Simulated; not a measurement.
# ZnSe2: a line through an energy map

How does the energy of ZnSe2 (Pa-3, No. 205; 12 atoms in the cell) vary with c/a of the conventional cell, at volume per atom = 18.62 Å³?

Method: DFT PBEsol, scalar-relativistic, plane waves, PAW.

2 further runs of the same task are left out: 1 that didn't finish, 1 set aside as unsound or not needed.

**1. The structure to begin with**

It takes space group Pa-3 (No. 205, cubic). Conventional cell: a = 6.239 Å, b = 6.239 Å, c = 6.239 Å, α = 90.00°, β = 90.00°, γ = 90.00°. Zn (site symmetry -3) is surrounded by 6 Se at 2.62 Å. Around Se (site symmetry 3) lie 1 Se at 2.38 Å and 3 Zn at 2.62 Å.

As a file:

```cif
data_structure
_symmetry_space_group_name_H-M 'P 1'
_symmetry_Int_Tables_number 1
_cell_length_a 6.2389
_cell_length_b 6.2389
_cell_length_c 6.2389
_cell_angle_alpha 90.000
_cell_angle_beta 90.000
_cell_angle_gamma 90.000
_cell_volume 242.85
loop_
_atom_site_label
_atom_site_type_symbol
_atom_site_fract_x
_atom_site_fract_y
_atom_site_fract_z
_atom_site_occupancy
Zn1 Zn 0.50000 0.50000 0.00000 1
Zn2 Zn 0.50000 0.00000 0.50000 1
Zn3 Zn 0.00000 0.50000 0.50000 1
Zn4 Zn 0.00000 0.00000 0.00000 1
Se1 Se 0.10996 0.89004 0.39004 1
Se2 Se 0.89004 0.39004 0.10996 1
Se3 Se 0.39004 0.10996 0.89004 1
Se4 Se 0.60996 0.60996 0.60996 1
Se5 Se 0.89004 0.10996 0.60996 1
Se6 Se 0.10996 0.60996 0.89004 1
Se7 Se 0.60996 0.89004 0.10996 1
Se8 Se 0.39004 0.39004 0.39004 1
```

It goes back to an entry of the Materials Project, which need not be the stable form.

It is the result of an earlier relaxation at this level (volume 20.24 Å³/atom; gap on the mesh: 0.72 eV).

**2. What is varied**

The energy is mapped over volume and the cell's shape.

- volume per atom: 5 values from 17.00 to 23.48 Å³
- c/a of the conventional cell: 5 values from 0.886 to 1.128

Nothing else is relaxed (fractional coordinates fixed). Energies count from the relaxed crystal. Points are written as (first, second).

**3. Grid point (18.62 Å³, 0.886)**

input.yaml reads:

```yaml
crystal:
  lattice:
    - [6.3167667632, 0.0, 0.0]
    - [0.0, 6.3167667632, 0.0]
    - [0.0, 0.0, 5.5991820589]
  atoms:
    - { symbol: Zn, position: [0.5, 0.5, 0.0] }
    - { symbol: Zn, position: [0.5, 0.0, 0.5] }
    - { symbol: Zn, position: [0.0, 0.5, 0.5] }
    - { symbol: Zn, position: [0.0, 0.0, 0.0] }
    - { symbol: Se, position: [0.1099579274, 0.8900420726, 0.3900420726] }
    - { symbol: Se, position: [0.8900420726, 0.3900420726, 0.1099579274] }
    - { symbol: Se, position: [0.3900420726, 0.1099579274, 0.8900420726] }
    - { symbol: Se, position: [0.6099579274, 0.6099579274, 0.6099579274] }
    - { symbol: Se, position: [0.8900420726, 0.1099579274, 0.6099579274] }
    - { symbol: Se, position: [0.1099579274, 0.6099579274, 0.8900420726] }
    - { symbol: Se, position: [0.6099579274, 0.8900420726, 0.1099579274] }
    - { symbol: Se, position: [0.3900420726, 0.3900420726, 0.3900420726] }
basis:
  ecutwfc: 520.0
kpoints:
  mp_grid: { grid: [6, 6, 6] }
hamiltonian:
  xc: pbesol
  pseudopotentials: { kind: paw, paw: { folder: soft_1 } }
scf:
  occupations: { method: gaussian, width: 0.05 }
output:
  forces: true
  stress: true
  eigenvalues: true
  write_density: true
  write_potential: true
  elf: true
  volumetric_format: npy
```

Launch:

```
> dft run input.yaml --threads 4 --pin off --max-ram 8192MiB --backend cpu --events-out ev --progress --plain --runs-dir out
```

Standard output:

```text
Warning: <dir> the record states the generating functional pbe (its physics header spells it `PBE`), which answers neither for hamiltonian.xc's functional nor for the pbesol family's — results may be inconsistent (PPs are generated against a specific XC)
Warning: <dir> the record states the generating functional pbe (its physics header spells it `PBE`), which answers neither for hamiltonian.xc's functional nor for the pbesol family's — results may be inconsistent (PPs are generated against a specific XC)
Warning: RAYON_NUM_THREADS=4 ignored (pool sized by the plan → 4); use --threads N
Engine: dft, aarch64-unknown-linux-gnu
Pseudopotentials: kind: paw
Pseudopotential: Zn, paw, valence charge 12, recommended cutoff 420 eV (normal), <dir>
Pseudopotential: Se, paw, valence charge 16, recommended cutoff 420 eV (normal), <dir>
Functional definition: PBEsol
  exchange = pbesol_x
  correlation = pbesol_c
Crystal: 12 atoms, lattice volume = 223.416 Å³
Basis set: ecut = 520 eV, 6081 PW (Γ), exchange–correlation on 96×96×90 points (8 copies of the dense FFT grid, shifted against one another)
Bands: 106, of which v1, the nominal top of the filled ones, is band 88 counted from 1 (87 counted from 0)
Symmetry: 8 space group operations
Space group: Pbca (ITA 61), of the structure as read, at distance tolerance 6.1e-5 Å
k-points: 64 of 216
Non-local potential: Zn, projectors of the file, l = 0: 2, l = 1: 2, l = 2: 3, l = 3: 1
Non-local potential: Se, projectors of the file, l = 0: 2, l = 1: 2, l = 2: 3, l = 3: 1
PAW form: soft (Blöchl's): semilocal exchange-correlation on the pseudo side does not see the compensation charge
PAW frozen core: Zn, regenerated for the run's functional, and the local potential with it (the file was generated under x = pbe(κ = 0.804, μ = 0.2195149727645171), c = pbe(β = 0.06672455060314922))
PAW frozen core: Se, regenerated for the run's functional, and the local potential with it (the file was generated under x = pbe(κ = 0.804, μ = 0.2195149727645171), c = pbe(β = 0.06672455060314922))
PAW one-centre angular grid: Zn, 590 points (default); XC on 64 Gauss nodes
PAW one-centre angular grid: Se, 590 points (default); XC on 64 Gauss nodes
Initial density: superposition of atomic densities (chi_scale 0.1, normalization cell, long waves kept (reshape's long-wave potential 0.00 eV rms))
Initial wavefunctions: pseudopotential atomic-orbital guess
Functional: x = pbesol(κ = 0.804, μ = 0.12345679012345678), c = pbesol(β = 0.046)
SCF iter   1: F=—  HF=-56523.747405 eV  |F-HF|=—  |Δ(HF+E_count)|=         —  Δρ=7.30e-2  dr2=9.47e0  ethr=3.10e-3  ⟨swp⟩=6.0  Hψ=26704  notcnv=0  defer=54
preconditioner: auto → Resta (q_TF=auto, 2.622 Å⁻¹)  ε∞=4.9  [insulator: Δε(μ)=1.042 eV  Ē_g=12.277 eV  σ=0.050 eV  W_gap=1.00  n_scr=72 (ndim 8)  ℏωp=24.3 eV  f_vac=0.000  D(μ)=0.00/eV (n_scr^D=0)  ε∞_Penn≈4.9]
SCF iter   2: F=—  HF=-56521.108492 eV  |F-HF|=—  |Δ(HF+E_count)|=    2.64e0  Δρ=2.13e-2  dr2=1.09e0  ethr=3.10e-3  ⟨swp⟩=2.8  Hψ=10976  notcnv=0  defer=763
SCF iter   3: F=—  HF=-56520.583456 eV  |F-HF|=—  |Δ(HF+E_count)|=   5.25e-1  Δρ=1.38e-2  dr2=4.25e-1  ethr=6.21e-4  ⟨swp⟩=2.0  Hψ=9053  notcnv=0  defer=763
SCF iter   4: F=—  HF=-56520.493905 eV  |F-HF|=—  |Δ(HF+E_count)|=   8.96e-2  Δρ=6.96e-3  dr2=5.34e-2  ethr=2.42e-4  ⟨swp⟩=3.1  Hψ=10066  notcnv=0  defer=763
SCF iter   5: F=—  HF=-56520.508829 eV  |F-HF|=—  |Δ(HF+E_count)|=   1.49e-2  Δρ=2.09e-3  dr2=5.86e-3  ethr=3.03e-5  ⟨swp⟩=2.0  Hψ=10682  notcnv=0  defer=787
SCF iter   6: F=—  HF=-56520.507601 eV  |F-HF|=—  |Δ(HF+E_count)|=   1.23e-3  Δρ=8.71e-4  dr2=1.04e-3  ethr=3.33e-6  ⟨swp⟩=2.2  Hψ=11370  notcnv=0  defer=787
SCF iter   7: F=—  HF=-56520.507563 eV  |F-HF|=—  |Δ(HF+E_count)|=   3.82e-5  Δρ=1.85e-4  dr2=6.39e-5  ethr=5.91e-7  ⟨swp⟩=2.9  Hψ=11671  notcnv=0  defer=787
SCF iter   8: F=—  HF=-56520.507618 eV  |F-HF|=—  |Δ(HF+E_count)|=   5.45e-5  Δρ=2.68e-5  dr2=1.78e-6  ethr=3.63e-8  ⟨swp⟩=3.7  Hψ=11651  notcnv=0  defer=787
SCF iter   9: F=—  HF=-56520.507619 eV  |F-HF|=—  |Δ(HF+E_count)|=   1.05e-6  Δρ=1.17e-5  dr2=1.67e-7  ethr=1.01e-9  ⟨swp⟩=3.0  Hψ=11629  notcnv=0  defer=787
SCF iter  10: F=-56520.507619 eV  HF=-56520.507619 eV  |F-HF|=7.93e-10  |Δ(HF+E_count)|=   9.96e-9  Δρ=1.29e-6  dr2=2.84e-9  ethr=5.68e-11  ⟨swp⟩=14.5  Hψ=48221  notcnv=0
SCF 1 converged in 10 iterations: F = -56520.507619 eV  dr2 = 2.84e-9
SCF converged after 10 iterations
Free energy (F): -56520.507619 eV
Harris-Foulkes:  -56520.507619 eV  (|F-HF|=7.93e-10)
Internal energy: -56520.507619 eV  (E = F + TS)
E sigma→0 (E₀):  -56520.507619 eV
Fermi energy:    11.212703 eV
--- Per-component energies (eV) ---
  E_band       = -2634.399169
  E_kinetic    = 1492.266250
  E_local      = -26625.048825  (includes V_loc(G=0)·N_el)
  E_nonlocal   = 472.203803
  E_hartree    = 13082.739548
  E_xc         = -995.159602
  E_vxc        = -938.207554  (∫ρ·V_xc dr)
  E_paw        = -24135.232743  (= ΣΔE_a)
  E_vpaw       = -3201.091378  (= ΣTr[D̂ρ^β])
  E_aug_tail   = 0.000397  (compensation charges beyond the density's cutoff)
  E_ewald      = -19823.533485
  E_core_change = 11.257038  (= ΣΔE_core)
  E_smearing   = -0.000000  (= −TS)
  E_closure    = -0.000000  (closes the sum)
  Σ components = -56520.507619   (vs F -56520.507619, Δ=0.00e0)
--- Forces (eV/Å), atoms counted from 1 ---
  atom   1  Zn    -0.00000000     0.00000000    -0.00000000
  atom   2  Zn    -0.00000000     0.00000000     0.00000000
  atom   3  Zn    -0.00000000     0.00000000     0.00000000
  atom   4  Zn    -0.00000000     0.00000000     0.00000000
  atom   5  Se     0.27573635    -0.22961767    -0.12526247
  atom   6  Se    -0.27573635    -0.22961767     0.12526247
  atom   7  Se    -0.27573635     0.22961767    -0.12526247
  atom   8  Se     0.27573635     0.22961767     0.12526247
  atom   9  Se    -0.27573635     0.22961767     0.12526247
  atom  10  Se     0.27573635     0.22961767    -0.12526247
  atom  11  Se     0.27573635    -0.22961767     0.12526247
  atom  12  Se    -0.27573635    -0.22961767    -0.12526247
  max |Σ_I F_I| component: 5.55e-17 eV/Å
--- Stress (GPa, compression-positive) ---
        5.889111       0.000000       0.000000
        0.000000       6.126841       0.000000
        0.000000       0.000000      15.468503
  P = ⅓ Tr σ = 9.1615 GPa (91.615 kbar)
--- Band table (eV; the first three rows and the last of 64) ---
  k-point 0: bands = ["-37.7430", "-37.7429", "-37.7424", "-37.7421", "-37.6541", "-37.6540", "-37.6537", "-37.6536", "-37.6428", "-37.6420", "-37.6420", "-37.6417", "-37.6328", "-37.6324", "-37.6321", "-37.6316", "-37.6224", "-37.6223", "-37.6222", "-37.6221", "-37.6014", "-37.6014", "-37.6013", "-37.6011", "-37.4585", "-37.4583", "-37.4582", "-37.4577", "-37.4575", "-37.4570", "-37.4566", "-37.4558", "-37.4549", "-37.4549", "-37.4546", "-37.4546", "-37.4544", "-37.4537", "-37.4535", "-37.4529", "-5.5716", "-4.3276", "-4.2615", "-3.9577", "-2.0051", "-1.9400", "-1.4579", "-1.0082", "2.9403", "3.0631", "3.0794", "3.2331", "3.2381", "3.3151", "3.3465", "3.3468", "3.5652", "3.5756", "3.5850", "3.5879", "3.6258", "3.6398", "3.6438", "3.6567", "3.6762", "3.7157", "3.7302", "3.7317", "4.7695", "4.8192", "4.9368", "5.0998", "5.1066", "5.1251", "5.5148", "5.5973", "5.9241", "6.0014", "6.3078", "6.4212", "7.3511", "7.5717", "8.0079", "9.8334", "9.9625", "10.0896", "10.3455", "10.8497", "11.5757", "12.9511", "13.1099", "13.2166", "13.2243", "14.4385", "14.6007", "15.0891", "15.6236", "16.0090", "16.1802", "16.4943", "16.5997", "17.1395", "17.3251", "17.4757", "17.6680", "18.0847"]
  k-point 1: bands = ["-37.7429", "-37.7429", "-37.7424", "-37.7422", "-37.6541", "-37.6540", "-37.6537", "-37.6536", "-37.6427", "-37.6420", "-37.6420", "-37.6418", "-37.6327", "-37.6324", "-37.6321", "-37.6317", "-37.6224", "-37.6223", "-37.6222", "-37.6222", "-37.6014", "-37.6014", "-37.6013", "-37.6011", "-37.4585", "-37.4583", "-37.4582", "-37.4577", "-37.4574", "-37.4570", "-37.4566", "-37.4559", "-37.4549", "-37.4549", "-37.4546", "-37.4546", "-37.4543", "-37.4537", "-37.4535", "-37.4530", "-5.4821", "-4.2968", "-4.2400", "-4.0851", "-1.9731", "-1.9200", "-1.5261", "-1.1319", "3.0997", "3.1058", "3.1505", "3.2202", "3.2311", "3.2934", "3.3484", "3.3546", "3.5283", "3.5630", "3.5707", "3.5934", "3.6131", "3.6160", "3.6269", "3.6315", "3.6587", "3.6629", "3.7099", "3.7116", "4.3132", "4.4928", "4.5585", "4.7850", "5.3389", "5.3514", "5.4350", "5.8818", "6.2194", "6.3575", "6.7291", "7.0640", "7.5271", "7.6581", "7.7665", "9.6815", "10.1447", "10.2657", "10.3687", "10.5900", "11.8916", "12.2100", "12.7840", "12.9762", "13.7935", "14.6366", "14.6927", "15.1810", "15.1990", "15.9094", "16.3784", "16.7181", "16.7190", "16.7628", "16.8991", "17.2070", "17.6031", "17.7153"]
  k-point 2: bands = ["-37.7428", "-37.7427", "-37.7425", "-37.7423", "-37.6540", "-37.6539", "-37.6538", "-37.6537", "-37.6426", "-37.6421", "-37.6420", "-37.6420", "-37.6325", "-37.6323", "-37.6322", "-37.6319", "-37.6223", "-37.6222", "-37.6222", "-37.6222", "-37.6014", "-37.6013", "-37.6013", "-37.6012", "-37.4584", "-37.4582", "-37.4581", "-37.4578", "-37.4571", "-37.4569", "-37.4567", "-37.4563", "-37.4549", "-37.4549", "-37.4547", "-37.4547", "-37.4541", "-37.4537", "-37.4536", "-37.4533", "-5.2257", "-4.4212", "-4.2299", "-4.1978", "-1.8890", "-1.8457", "-1.6560", "-1.4110", "3.1136", "3.1840", "3.1906", "3.1965", "3.2244", "3.3562", "3.3720", "3.4012", "3.4602", "3.4989", "3.5237", "3.5420", "3.5562", "3.6009", "3.6213", "3.6235", "3.6513", "3.6542", "3.6756", "3.6761", "3.9746", "4.1187", "4.3184", "4.4574", "5.1521", "5.6238", "5.6343", "6.1368", "6.8672", "6.9490", "7.0618", "7.6382", "7.9098", "8.0244", "8.1232", "9.4934", "9.7382", "10.2778", "10.4421", "10.4672", "12.0447", "12.2955", "12.4637", "12.6306", "13.7770", "14.1756", "14.4263", "15.0866", "15.2118", "15.6517", "16.0463", "16.4529", "16.6083", "16.9434", "17.0483", "17.2636", "17.3486", "17.6792"]
  k-point 63: bands = ["-37.7426", "-37.7426", "-37.7426", "-37.7426", "-37.6539", "-37.6539", "-37.6539", "-37.6539", "-37.6422", "-37.6422", "-37.6422", "-37.6422", "-37.6322", "-37.6322", "-37.6322", "-37.6322", "-37.6222", "-37.6222", "-37.6222", "-37.6222", "-37.6013", "-37.6013", "-37.6013", "-37.6013", "-37.4581", "-37.4581", "-37.4581", "-37.4581", "-37.4567", "-37.4567", "-37.4567", "-37.4567", "-37.4549", "-37.4549", "-37.4549", "-37.4549", "-37.4536", "-37.4536", "-37.4536", "-37.4536", "-4.4340", "-4.4340", "-4.4340", "-4.4340", "-2.0165", "-2.0165", "-2.0165", "-2.0165", "2.9556", "2.9556", "2.9556", "2.9556", "3.2425", "3.2425", "3.2425", "3.2425", "3.5881", "3.5881", "3.5881", "3.5881", "3.6433", "3.6433", "3.6433", "3.6433", "3.6989", "3.6989", "3.6989", "3.6989", "5.3791", "5.3791", "5.3791", "5.3791", "5.3863", "5.3863", "5.3863", "5.3863", "7.7667", "7.7667", "7.7667", "7.7667", "8.5234", "8.5234", "8.5234", "8.5234", "8.7250", "8.7250", "8.7250", "8.7250", "12.0695", "12.0695", "12.0695", "12.0695", "14.0418", "14.0418", "14.0418", "14.0418", "15.2933", "15.2933", "15.2933", "15.2933", "17.3543", "17.3543", "17.3543", "17.3543", "17.7168", "17.7168"]
```

It took 57 s on 4 threads of Arm Neoverse V1, shared host; peak memory 1.8 GiB.

Density in a lattice plane of the grid's cell (edges 6.32 and 5.60 Å, at 0.000 of the third edge), which holds Zn.

Ten even steps from '0' (0.08 e/Å³) to '9' (46.53 e/Å³):
```
320000000000000000000002
000000000000000000000000
000000000000000000000000
000000000000000000000000
000000000000000000000000
000000000000000000000000
000000000000000000000000
000000000002320000000000
000000000005950000000000
000000000002320000000000
000000000000000000000000
000000000000000000000000
000000000000000000000000
000000000000000000000000
000000000000000000000000
000000000000000000000000
320000000000000000000002
950000000000000000000005
```
Columns run along the first of these edges and rows up along the second, over one cell in 24 and 18 even steps from the bottom left corner. Atoms in the plane (fractional): Zn at (0.50, 0.50), Zn at (0.00, 0.00).

ELF in the same plane.

Ten even steps from ' ' (0.00) to '@' (0.82):
```
      ..::++@@@@@@%%##%%%%##******++==::::..    
  ......::**@@@@@@%%######**==--::::....::::....
::::::..--**@@@@@@@@%%%%##++--..    ..--====--::
++--::....==##@@@@@@@@@@##++::..  ..--**%%%%%%**
##++::..  ..--**%%%%%%**++--::....==##@@@@@@@@@@
##++--..    ..--====--::::::::..--**@@@@@@@@%%%%
##**==--::::....::::....  ......::**@@@@@@%%####
%%##******++==::::..          ..::++@@@@@@%%##%%
%%%%%%%%%%%%##==::..          ..::==##%%%%%%%%%%
%%%%##%%@@@@@@++::..          ..::::==++******##
######%%@@@@@@**::......  ....::::....::::--==**
##%%%%@@@@@@@@**--..::::::::--====--..    ..--++
##@@@@@@@@@@##==....::--++**%%%%%%**--..  ..::++
++**%%%%%%**--..  ..::++##@@@@@@@@@@##==....::--
::::--====--..    ..--++##%%%%@@@@@@@@**--..::::
  ....::::....::::--==**######%%@@@@@@**::......
      ..::::==++******##%%%%##%%@@@@@@++::..    
      ..::==##%%%%%%%%%%%%%%%%%%%%%%##==::..    
```
Columns run along the first of these edges and rows up along the second, over one cell in 24 and 18 even steps from the bottom left corner. Atoms in the plane (fractional): Zn at (0.50, 0.50), Zn at (0.00, 0.00).

Both are smooth fields of the valence electrons: close to the nuclei they are not physical.

The highest ELF values outside the cores: 0.85 on the Se–Zn line, 0.9 Å from Se; 0.72 on the Se–Se line, 1.2 Å from Se.

Energy on the map's scale: 78 meV/atom.

**4. Grid point (18.62 Å³, 0.942)**

input.yaml: that of step 3 with these lines changed.

```diff
@@ -2,5 +2,5 @@
   lattice:
-    - [6.3167667632, 0.0, 0.0]
-    - [0.0, 6.3167667632, 0.0]
-    - [0.0, 0.0, 5.5991820589]
+    - [6.1910548149, 0.0, 0.0]
+    - [0.0, 6.1910548149, 0.0]
+    - [0.0, 0.0, 5.8288781082]
   atoms:
@@ -31,5 +31 @@
   eigenvalues: true
-  write_density: true
-  write_potential: true
-  elf: true
-  volumetric_format: npy
```

Launch:

```
> dft run input.yaml --threads 4 --pin off --max-ram 8192MiB --backend cpu --events-out ev --progress --plain --runs-dir out
```

Standard output, cut to the lines that bear on the results:

```text
Warning: <dir> the record states the generating functional pbe (its physics header spells it `PBE`), which answers neither for hamiltonian.xc's functional nor for the pbesol family's — results may be inconsistent (PPs are generated against a specific XC)
[...]
Warning: RAYON_NUM_THREADS=4 ignored (pool sized by the plan → 4); use --threads N
[...]
Pseudopotentials: kind: paw
Pseudopotential: Zn, paw, valence charge 12, recommended cutoff 420 eV (normal), <dir>
Pseudopotential: Se, paw, valence charge 16, recommended cutoff 420 eV (normal), <dir>
Functional definition: PBEsol
[...]
Crystal: 12 atoms, lattice volume = 223.416 Å³
Basis set: ecut = 520 eV, 6049 PW (Γ), exchange–correlation on 96×96×90 points (8 copies of the dense FFT grid, shifted against one another)
Bands: 106, of which v1, the nominal top of the filled ones, is band 88 counted from 1 (87 counted from 0)
Symmetry: 8 space group operations
Space group: Pbca (ITA 61), of the structure as read, at distance tolerance 6.1e-5 Å
k-points: 64 of 216
[...]
SCF iter   1: F=—  HF=-56524.148246 eV  |F-HF|=—  |Δ(HF+E_count)|=         —  Δρ=7.34e-2  dr2=9.52e0  ethr=3.10e-3  ⟨swp⟩=6.0  Hψ=26822  notcnv=0  defer=35
[...]
SCF iter   9: F=-56520.890182 eV  HF=-56520.890182 eV  |F-HF|=4.88e-8  |Δ(HF+E_count)|=   6.99e-7  Δρ=9.52e-6  dr2=9.94e-8  ethr=5.68e-11  ⟨swp⟩=9.7  Hψ=33661  notcnv=0
[...]
SCF converged after 9 iterations
Free energy (F): -56520.890182 eV
[...]
E sigma→0 (E₀):  -56520.890182 eV
Fermi energy:    11.283566 eV
[...]
--- Forces (eV/Å), atoms counted from 1 ---
  atom   1  Zn    -0.00000000     0.00000000     0.00000000
  atom   2  Zn     0.00000000     0.00000000     0.00000000
  atom   3  Zn     0.00000000     0.00000000     0.00000000
  atom   4  Zn     0.00000000    -0.00000000     0.00000000
  atom   5  Se     0.29999212    -0.26349309    -0.23401602
  atom   6  Se    -0.29999212    -0.26349309     0.23401602
  atom   7  Se    -0.29999212     0.26349309    -0.23401602
  atom   8  Se     0.29999212     0.26349309     0.23401602
[...]
--- Stress (GPa, compression-positive) ---
        6.539278       0.000000       0.000000
        0.000000       6.584907       0.000000
        0.000000       0.000000      10.915934
  P = ⅓ Tr σ = 8.0134 GPa (80.134 kbar)
--- Band table (eV; the first three rows and the last of 64) ---
[...]
```

Run time: 43 s. Hardware: 4 threads of Arm Neoverse V1, shared host; peak memory 1.8 GiB.

That is 46 meV/atom from the zero.

(Part 1 of 2 ends here.)
